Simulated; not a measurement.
**ZrC (singlet): one geometry, many settings at distance Zr1–C2 = 1.837 Å**

Aim: run ZrC (singlet) at one geometry under a spread of methods and options, and see what each costs and gives.

Program: an electronic-structure code, Gaussian basis. Level of theory: the settings change from run to run. These are calculated values, not measurements.

19 further runs of the same task are left out: 6 for a known fault of the program, 1 for a mislabelled method, 10 that didn't finish, 2 set aside as unsound or not needed.

## (1) What is computed

The geometry derives from a PBE0/def2-TZVP stationary point (not a proven minimum). One bond is set to the value named and the two fragments are kept rigid. No spin-orbit coupling is included. Elements past krypton take def2 core potentials.

2 atoms, charge 0, spin multiplicity 1.

Atoms are counted from 1 here; the program's logs count them from 0.

Bond lengths: Zr1–C2 1.837 Å.

## (2) BCCD on RHF/def2-mTZVP

in.yaml reads:

```yaml
crystal:
  periodic: [false, false, false]
  atoms:
    - {symbol: Zr, position_ang: [0.000000, 0.000000, 0.000000]}
    - {symbol: C, position_ang: [0.000000, 0.000000, 1.837000]}
basis:
  gaussian: {orbitals: def2-mTZVP, fitting: {mean_field: def2-universal-jkfit}}
magnetization: {spin_polarized: false}
correlation: {method: bccd, electrons: outside_noble_gas}
accuracy: high
scf: {lower_state_search: full}
```

Launch:

```bash
dft run in.yaml --threads 1 --pin off --events-out ev --progress --plain --max-ram 2393MiB
```

Standard output (excerpt; [...] marks lines left out):

```text
Functional definition: HF
  name "HF"
  cite "Fock, Z. Phys. 61, 126 (1930) doi:10.1007/BF01340294"
  parent pbe
[...]
330 factors; integrals over basis functions are off by at most 9.2e-1 eV
[...]
mean field -2289.17978682 eV, -84.1258055037 hartree, gradient 5.8e-9 eV, S^2 0.000000; 23 other end points of the search recorded, 0 dependent functions left out; unrestricted orbitals would lower it
[...]
determinant -2289.17978682 eV, -84.1258055037 hartree, with singles and doubles -2295.62670062 eV, -84.3627252161 hartree
determinant -2288.10074310 eV, -84.0861513785 hartree, with singles and doubles -2294.24306392 eV, -84.3118775054 hartree
determinant -2287.87449196 eV, -84.0778368024 hartree, with singles and doubles -2293.56529036 eV, -84.2869697864 hartree
determinant -2286.47172183 eV, -84.0262859509 hartree, with singles and doubles -2291.54653675 eV, -84.2127819594 hartree
determinant -2286.00983667 eV, -84.0093119845 hartree, with singles and doubles -2291.05360520 eV, -84.1946670593 hartree
determinant -2285.91393365 eV, -84.0057876136 hartree, with singles and doubles -2290.97976715 eV, -84.1919535611 hartree
determinant -2280.11108766 eV, -83.7925369567 hartree, with singles and doubles -2284.71376657 eV, -83.9616822869 hartree
unrestricted determinant -2291.02617454 eV, -84.1936590009 hartree, S^2 1.8745
5 core orbitals not correlated: weight in the atoms' cores, before any rotation towards them, 0.987 or more for the frozen orbitals, at most 0.009 for the correlated occupied ones
reference -2289.17978682 eV, -84.1258055037 hartree; 4, 4 occupied and 43, 43 virtual orbitals, 330 factors
second order -7.06357295 eV of doubles, -0.00000000 eV of singles
cycle   1  -6.29558825 eV  change    6.4e-2 eV  update   3.1e-2
[...]
cycle  36  -6.35763127 eV  change  -3.9e-10 eV  update  3.4e-10
WARN: the results are in doubt because among natural orbitals full CI differs from the method by -0.181 eV
Total energy: -2295.53741808 eV, -84.3594441434 hartree
In doubt: among natural orbitals full CI differs from the method by -0.181 eV
```

Run time: 10 s. Hardware: 1 thread of AMD EPYC 7R43, shared host.

From the report: correlation -6.3576 eV; largest double amplitude 0.08. Mind the lines of doubt at the end of the log.

## (3) CCSD on RHF/def2-TZVPP

in.yaml reads:

```yaml
crystal:
  periodic: [false, false, false]
  atoms:
    - {symbol: Zr, position_ang: [0.000000, 0.000000, 0.000000]}
    - {symbol: C, position_ang: [0.000000, 0.000000, 1.837000]}
basis:
  gaussian: {orbitals: def2-TZVPP, fitting: {mean_field: def2-universal-jkfit}}
magnetization: {spin_polarized: false}
correlation: {method: ccsd, electrons: outside_noble_gas}
scf: {lower_state_search: full}
output: {forces: true}
```

Launched as before.

Standard output (excerpt; [...] marks lines left out):

```text
Functional definition: HF
  name "HF"
  cite "Fock, Z. Phys. 61, 126 (1930) doi:10.1007/BF01340294"
  parent pbe
[...]
330 factors; integrals over basis functions are off by at most 9.2e-1 eV
[...]
mean field -2289.44152596 eV, -84.1354242400 hartree, gradient 6.4e-7 eV, S^2 0.000000; 20 other end points of the search recorded, 0 dependent functions left out; unrestricted orbitals would lower it
[...]
determinant -2289.44152596 eV, -84.1354242400 hartree, with singles and doubles -2297.11658799 eV, -84.4174775672 hartree
determinant -2288.56949813 eV, -84.1033778083 hartree, with singles and doubles -2295.65146849 eV, -84.3636354185 hartree
determinant -2288.29496885 eV, -84.0932890431 hartree, with singles and doubles -2294.91916157 eV, -84.3367236356 hartree
determinant -2286.91066437 eV, -84.0424167919 hartree, with singles and doubles -2293.37163895 eV, -84.2798532283 hartree
determinant -2286.40838926 eV, -84.0239585221 hartree, with singles and doubles -2292.85113260 eV, -84.2607249727 hartree
unrestricted determinant -2291.36333808 eV, -84.2060495326 hartree, S^2 1.8570
5 core orbitals not correlated: weight in the atoms' cores, before any rotation towards them, 0.988 or more for the frozen orbitals, at most 0.008 for the correlated occupied ones
reference -2289.44152596 eV, -84.1354242400 hartree; 4, 4 occupied and 78, 78 virtual orbitals, 330 factors
second order -8.40528857 eV of doubles, -0.00000000 eV of singles
cycle   1  -7.53170199 eV  change   -2.3e-1 eV  update   3.5e-2
[...]
cycle  22  -7.57891816 eV  change   -1.3e-7 eV  update   2.2e-7
WARN: the results are in doubt because among natural orbitals full CI differs from the method by -0.145 eV
[...]
Total energy: -2297.02044413 eV, -84.4139443453 hartree
Atom 0 at     0.000000     0.000000     0.000000 Å, force    -0.000000     0.000000     3.331633 eV/Å
Atom 1 at     0.000000     0.000000     1.837000 Å, force     0.000000    -0.000000    -3.331633 eV/Å
Dipole moment:    -0.000000     0.000000    -1.723565 e Å
In doubt: among natural orbitals full CI differs from the method by -0.145 eV
```

It took 29 s on 1 thread of AMD EPYC 7R43, shared host; peak memory 0.25 GiB.

From the report: correlation -7.5789 eV; T1 0.046; largest double amplitude 0.06. The program marks this result as in doubt; its last lines say why.

## (4) CCSD on RHF/def2-TZVPP

in.yaml reads:

```yaml
crystal:
  periodic: [false, false, false]
  atoms:
    - {symbol: Zr, position_ang: [0.000000, 0.000000, 0.000000]}
    - {symbol: C, position_ang: [0.000000, 0.000000, 1.837000]}
basis:
  gaussian: {orbitals: def2-TZVPP}
magnetization: {spin_polarized: false}
hamiltonian: {pseudopotentials: {relativity: scalar}}
correlation: {method: ccsd, electrons: outside_noble_gas}
```

Launched as before.

Standard output (excerpt; [...] marks lines left out):

```text
Functional definition: HF
  name "HF"
  cite "Fock, Z. Phys. 61, 126 (1930) doi:10.1007/BF01340294"
  parent pbe
[...]
577 factors; integrals over basis functions are off by at most 7.3e-4 eV
[...]
mean field -2289.83027436 eV, -84.1497104799 hartree, gradient 2.3e-6 eV, S^2 0.000000; 17 other end points of the search recorded, 0 dependent functions left out; unrestricted orbitals would lower it
[...]
determinant -2289.83027436 eV, -84.1497104799 hartree, with singles and doubles -2297.50189084 eV, -84.4316371857 hartree
determinant -2288.96088864 eV, -84.1177611441 hartree, with singles and doubles -2296.04446762 eV, -84.3780778703 hartree
determinant -2288.68557685 eV, -84.1076436225 hartree, with singles and doubles -2295.32212505 eV, -84.3515322705 hartree
determinant -2287.30132443 eV, -84.0567732844 hartree, with singles and doubles -2293.76454143 eV, -84.2942921281 hartree
determinant -2286.79835208 eV, -84.0382893912 hartree, with singles and doubles -2293.23494372 eV, -84.2748297714 hartree
unrestricted determinant -2291.75253585 eV, -84.2203522868 hartree, S^2 1.8570
5 core orbitals not correlated: weight in the atoms' cores, before any rotation towards them, 0.988 or more for the frozen orbitals, at most 0.008 for the correlated occupied ones
reference -2289.83027436 eV, -84.1497104799 hartree; 4, 4 occupied and 78, 78 virtual orbitals, 577 factors
second order -8.40311254 eV of doubles, -0.00000000 eV of singles
cycle   1  -7.52354626 eV  change   -2.3e-1 eV  update   3.5e-2
[...]
cycle  15  -7.57158524 eV  change    3.6e-6 eV  update   7.8e-6
WARN: the results are in doubt because among natural orbitals full CI differs from the method by -0.145 eV
Total energy: -2297.40185960 eV, -84.4279611053 hartree
Relativity: scalar
In doubt: among natural orbitals full CI differs from the method by -0.145 eV
```

Run time: 23 s. Hardware: 1 thread of AMD EPYC 7R43, shared host.

From the report: correlation -7.5716 eV; T1 0.046; largest double amplitude 0.06. The program marks this result as in doubt; its last lines say why.

## (5) BCCD on UHF/def2-SVPD

in.yaml reads:

```yaml
crystal:
  periodic: [false, false, false]
  atoms:
    - {symbol: Zr, position_ang: [0.000000, 0.000000, 0.000000]}
    - {symbol: C, position_ang: [0.000000, 0.000000, 1.837000]}
basis:
  gaussian: {orbitals: def2-SVPD}
magnetization: {spin_polarized: true, initial_magnetization: 0}
correlation: {method: bccd, electrons: outside_noble_gas, diis_vectors: 4}
accuracy: high
output: {forces: true}
```

The command is unchanged.

Standard output (excerpt; [...] marks lines left out):

```text
Functional definition: HF
  name "HF"
  cite "Fock, Z. Phys. 61, 126 (1930) doi:10.1007/BF01340294"
  parent pbe
[...]
1011 factors; integrals over basis functions are off by at most 3.0e-9 eV
[...]
mean field -2289.79883004 eV, -84.1485549228 hartree, gradient 3.0e-8 eV, S^2 1.856171; 42 other end points of the search recorded, 0 dependent functions left out
determinant -2289.79883004 eV, -84.1485549228 hartree, with singles and doubles -2295.09409402 eV, -84.3431522847 hartree
determinant -2289.45702946 eV, -84.1359939829 hartree, with singles and doubles -2293.90489998 eV, -84.2994502096 hartree
determinant -2289.40932569 eV, -84.1342409019 hartree, with singles and doubles -2293.81124889 eV, -84.2960085956 hartree
determinant -2289.01683698 eV, -84.1198172075 hartree, with singles and doubles -2293.29207484 eV, -84.2769293010 hartree
[...]
determinant -2288.40195821 eV, -84.0972208296 hartree, with singles and doubles -2294.74058789 eV, -84.3301611738 hartree
5 core orbitals not correlated: weight in the atoms' cores, before any rotation towards them, 0.979 or more for the frozen orbitals, at most 0.014 for the correlated occupied ones
reference -2289.79883004 eV, -84.1485549228 hartree; 4, 4 occupied and 45, 45 virtual orbitals, 1011 factors
second order -4.16539358 eV of doubles, -0.00000000 eV of singles
cycle   1  -5.18058618 eV  change    1.8e-1 eV  update   8.5e-2
[...]
cycle  57  -5.28382748 eV  change   3.8e-10 eV  update  7.5e-10
WARN: the results are in doubt because among natural orbitals full CI differs from the method by -0.085 eV
[...]
Total energy: -2295.08265752 eV, -84.3427320011 hartree
Atom 0 at     0.000000     0.000000     0.000000 Å, force     0.000000    -0.000000     0.493765 eV/Å
Atom 1 at     0.000000     0.000000     1.837000 Å, force    -0.000000     0.000000    -0.493765 eV/Å
Dipole moment:     0.000000    -0.000000    -0.838078 e Å
In doubt: among natural orbitals full CI differs from the method by -0.085 eV
```

Run time: 61 s. Hardware: 1 thread of AMD EPYC 7R43, shared host; peak memory 0.43 GiB.

From the report: ⟨S²⟩ of the determinant 1.856 (pure singlet: 0.00); correlation -5.2838 eV; largest double amplitude 0.07. The determinant is far from a pure spin state, so its energy mixes those of several spin states (harmless only where they are near-degenerate, as at dissociation). The program marks this result as in doubt; its last lines say why.

## (6) All runs side by side

 † marks a result that the program doubts.

```
                                    level         correlated  functions  energy (eV)  time
                 BCCD on RHF/def2-mTZVP †  outside noble gas         52   -2295.5374  10 s
                 CCSD on RHF/def2-TZVPP †  outside noble gas         87   -2297.0204  29 s
CCSD on RHF/def2-TZVPP (relativity set) †  outside noble gas         87   -2297.4019  23 s
                  BCCD on UHF/def2-SVPD †  outside noble gas         54   -2295.0827  61 s
```

## (7) Outcome

```
quantity                           value
    runs                               4
quickest  BCCD on RHF/def2-mTZVP †, 10 s
 slowest   BCCD on UHF/def2-SVPD †, 61 s
```

**Reading.** Total energies in different bases, with other cores or another treatment of relativity can't be set against each other. BCCD on UHF/def2-SVPD † took 6 times as long as BCCD on RHF/def2-mTZVP †; the jobs differ in more than the method.
